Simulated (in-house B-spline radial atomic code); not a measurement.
# At⁸³⁺: excited configurations in jj coupling

Aim: the energies of several excited configurations of At⁸³⁺ above a reference configuration, each from its own self-consistent run.

The numbers are computed with in-house B-spline radial atomic code version 1 (Dirac-Hartree-Fock, average of configuration, Fermi nucleus, basis-set limit), except any that are marked as measured or tabulated.

## 1. The system

* element: astatine (Z = 85)
* charge: +83
* electrons: 2
* configuration: 1s2
* Hamiltonian: Dirac-Coulomb
* nucleus: Fermi, rms radius 5.539 fm

Settings of the run:

```ini
Z = 85
electrons = 2.0
configuration = 1s2
hamiltonian = dirac
method = hf
spin_polarised = False
nucleus = fermi
rms_radius = 5.539118752509976
mass_number = 210
atomic_mass = 209.987147423
speed_of_light = 137.035999084
```

The reference is known from an earlier run: -8028.330314 hartree in all. Up to eight levels, counted from the top:

| orbital | occupation | energy (eV) | <r> (bohr) |
| --- | --- | --- | --- |
| 1s1/2 | 2 | -108376.2 | 0.01521 |

## 2. 1s1 5d+1

In configurations, a minus sign after the shell means j = l − 1/2 and a plus sign j = l + 1/2; the count of electrons follows.

The settings differ from step 1 so:

```diff
@@ -2,3 +2,3 @@
 electrons = 2.0
-configuration = 1s2
+configuration = 1s1 5d+1
 hamiltonian = dirac
```

The program writes no log. Results of the run, from its result record (rounded, main fields):

```text
status: converged
iterations: 5
energy [hartree]: {"total": -4188.77646362, "kinetic": 5284.47285612, "nuclear": -9476.70124357, "coulomb": 3.45422211226, "exact_exchange": -0.00229827876219}
breit [hartree]: {"gaunt": 0.001280711, "retardation": -0.0004247188, "frequency_dependence": 0.0001866816}
qed [hartree]: {"self_energy": 9.549776, "uehling": -2.24471, "wichmann_kroll": 0.1083212}
recoil [hartree]: 0.01094295
total_with_corrections [hartree]: -4181.35109055
orbitals [hartree, bohr; first row names the columns]:
  - ["name", "occ", "eps", "<r>"]
  - ["1s1/2", 1.0, -4042.2114, 0.015126]
  - ["5d5/2", 1.0, -143.11312, 0.40322]
sum_r [bohr^k]: {"-1": 111.5224, "1": 0.418345, "2": 0.1851979}
energy_minus_base [hartree]: 3839.55385
energy_minus_base_with_corrections [hartree]: 3823.00116
```

Run time: 0.09 s. Hardware: 1 thread, shared host.

energy_minus_base is the energy less that of the reference run.

## 3. Run with 1s1 4s1

The settings differ from step 2 so:

```diff
@@ -2,3 +2,3 @@
 electrons = 2.0
-configuration = 1s1 5d+1
+configuration = 1s1 4s1
 hamiltonian = dirac
```

From the record:

```text
status: converged
iterations: 13
energy [hartree]: {"total": -4287.46418232, "kinetic": 5429.97580093, "nuclear": -9722.80569216, "coulomb": 5.42568213359, "exact_exchange": -0.0599732210211}
breit [hartree]: {"gaunt": 0.02678978, "retardation": -0.008507127, "frequency_dependence": 0.0009131732}
qed [hartree]: {"self_energy": 9.735208, "uehling": -2.289424, "wichmann_kroll": 0.1103771}
recoil [hartree]: 0.01120077
total_with_corrections [hartree]: -4279.87762552
orbitals [hartree, bohr; first row names the columns]:
  - ["name", "occ", "eps", "<r>"]
  - ["1s1/2", 1.0, -4028.7715, 0.015692]
  - ["4s1/2", 1.0, -253.32695, 0.25838]
sum_r [bohr^k]: {"-1": 114.4184, "1": 0.2740694, "2": 0.07621621}
energy_minus_base [hartree]: 3740.86613
energy_minus_base_with_corrections [hartree]: 3724.47463
```

It took 0.11 s on 1 thread, shared host.

## 4. Configuration 1s1 3p+1

The settings differ from step 3 so:

```diff
@@ -2,3 +2,3 @@
 electrons = 2.0
-configuration = 1s1 4s1
+configuration = 1s1 3p+1
 hamiltonian = dirac
```

From the record:

```text
status: converged
iterations: 5
energy [hartree]: {"total": -4450.97141954, "kinetic": 5569.83723984, "nuclear": -10030.4137109, "coulomb": 9.79080661865, "exact_exchange": -0.185755093082}
breit [hartree]: {"gaunt": 0.1540243, "retardation": -0.04626819, "frequency_dependence": -0.02316102}
qed [hartree]: {"self_energy": 9.623402, "uehling": -2.245365, "wichmann_kroll": 0.1083947}
recoil [hartree]: 0.01142154
total_with_corrections [hartree]: -4443.38897102
orbitals [hartree, bohr; first row names the columns]:
  - ["name", "occ", "eps", "<r>"]
  - ["1s1/2", 1.0, -4036.0582, 0.015128]
  - ["3p3/2", 1.0, -405.30813, 0.14235]
sum_r [bohr^k]: {"-1": 118.0367, "1": 0.1574736, "2": 0.02382876}
energy_minus_base [hartree]: 3577.35889
energy_minus_base_with_corrections [hartree]: 3560.96328
```

Wall time 0.08 s (1 thread, shared host).

## 5. Configuration 1s1 4f-1

The settings differ from step 4 so:

```diff
@@ -2,3 +2,3 @@
 electrons = 2.0
-configuration = 1s1 3p+1
+configuration = 1s1 4f-1
 hamiltonian = dirac
```

From the record:

```text
status: converged
iterations: 5
energy [hartree]: {"total": -4269.25289428, "kinetic": 5367.202308, "nuclear": -9641.85391174, "coulomb": 5.39874869387, "exact_exchange": -3.92252592007e-05}
breit [hartree]: {"gaunt": 6.284687e-05, "retardation": -6.675051e-06, "frequency_dependence": 1.152194e-05}
qed [hartree]: {"self_energy": 9.543034, "uehling": -2.244716, "wichmann_kroll": 0.1083212}
recoil [hartree]: 0.01115319
total_with_corrections [hartree]: -4261.8350344
orbitals [hartree, bohr; first row names the columns]:
  - ["name", "occ", "eps", "<r>"]
  - ["1s1/2", 1.0, -4040.2646, 0.015126]
  - ["4f5/2", 1.0, -223.58955, 0.20929]
sum_r [bohr^k]: {"-1": 113.4654, "1": 0.2244136, "2": 0.04913175}
energy_minus_base [hartree]: 3759.07742
energy_minus_base_with_corrections [hartree]: 3742.51722
```

Run time: 0.08 s. Hardware: 1 thread, shared host.

## 6. Configuration 1s1 5g-1

The settings differ from step 5 so:

```diff
@@ -2,3 +2,3 @@
 electrons = 2.0
-configuration = 1s1 4f-1
+configuration = 1s1 5g-1
 hamiltonian = dirac
```

From the record:

```text
status: converged
iterations: 3
energy [hartree]: {"total": -4187.85710759, "kinetic": 5281.66067695, "nuclear": -9472.92923677, "coulomb": 3.41145240311, "exact_exchange": -1.73469373976e-07}
breit [hartree]: {"gaunt": 2.809946e-07, "retardation": -2.810104e-08, "frequency_dependence": 4.965741e-08}
qed [hartree]: {"self_energy": 9.544406, "uehling": -2.244716, "wichmann_kroll": 0.1083212}
recoil [hartree]: 0.01094055
total_with_corrections [hartree]: -4180.43815565
orbitals [hartree, bohr; first row names the columns]:
  - ["name", "occ", "eps", "<r>"]
  - ["1s1/2", 1.0, -4042.2519, 0.015126]
  - ["5g7/2", 1.0, -142.19377, 0.32305]
sum_r [bohr^k]: {"-1": 111.478, "1": 0.3381727, "2": 0.1143236}
energy_minus_base [hartree]: 3840.47321
energy_minus_base_with_corrections [hartree]: 3823.9141
```

Run time: 0.07 s. Hardware: 1 thread, shared host.

## 7. The excitation energies

| net move | configuration | energy above the reference (eV) | with Breit, QED, recoil (eV) | largest <r> (bohr) |
| --- | --- | --- | --- | --- |
| 1s → 3p3/2 | 1s1 3p+1 | 97344.9 | 96898.7 | 0.142 |
| 1s → 4s | 1s1 4s1 | 101794.2 | 101348.1 | 0.258 |
| 1s → 4f5/2 | 1s1 4f-1 | 102289.7 | 101839.1 | 0.209 |
| 1s → 5d5/2 | 1s1 5d+1 | 104479.6 | 104029.2 | 0.403 |
| 1s → 5g7/2 | 1s1 5g-1 | 104504.6 | 104054.0 | 0.323 |

**Reading.** The energies run from 97344.9 eV (1s → 3p3/2) to 104504.6 eV (1s → 5g7/2). Two partly filled shells share a symmetry and can mix in the average, which may lower the energy, for: 1s → 4s. These are averages over configurations, without correlation, not spectroscopic levels.
